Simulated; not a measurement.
CdPbS2: equation of state with PBEsol

Crystal: CdPbS2.

```
Pb Cd S
1.0
     2.03929    1.17738    6.62259
    -2.03929    1.17738    6.62259
     0.00000   -2.35477    6.62259
Pb Cd S
1 1 2
Direct
  0.50000 0.50000 0.50000
  0.00000 0.00000 0.00000
  0.25872 0.25872 0.25872
  0.74128 0.74128 0.74128
```

The cell comes from a database or a generator and needn't be the stable form of this composition.

- Program: an electronic-structure code
- Task: equation of state
- Functional: PBEsol
- Potentials or basis: all-electron LAPW, scalar-relativistic
- Basis error allowed: 0.002 eV/atom
- k mesh: 8 × 8 × 8
- Occupations: fermi-dirac, width 0.05 eV
- Spin: no spin polarisation

The equilibrium volume is 22.53 Å³/atom. The bulk modulus at fixed shape and positions is 71 GPa. The pressure derivative of the bulk modulus is 4.6.

Energy against volume, from the lowest point:
| volume (Å³/atom) | energy (meV/atom) |
| --- | --- |
| 22.420 | 0.00 |
| 22.897 | 1.16 |
| 23.374 | 6.43 |
| 23.851 | 15.35 |
| 24.329 | 27.49 |
| 24.806 | 42.54 |
| 25.283 | 60.14 |

All runs of the series together: 83 s on 2 threads of Intel(R) Xeon(R) 6975P-C (Granite Rapids), with other jobs on the host.

Caveat: the cell was scaled at fixed shape and fractional positions, which overstates the stiffness of a crystal with free parameters, most of all of layers and chains. Spin-orbit coupling is left out, which matters for the levels of Pb.
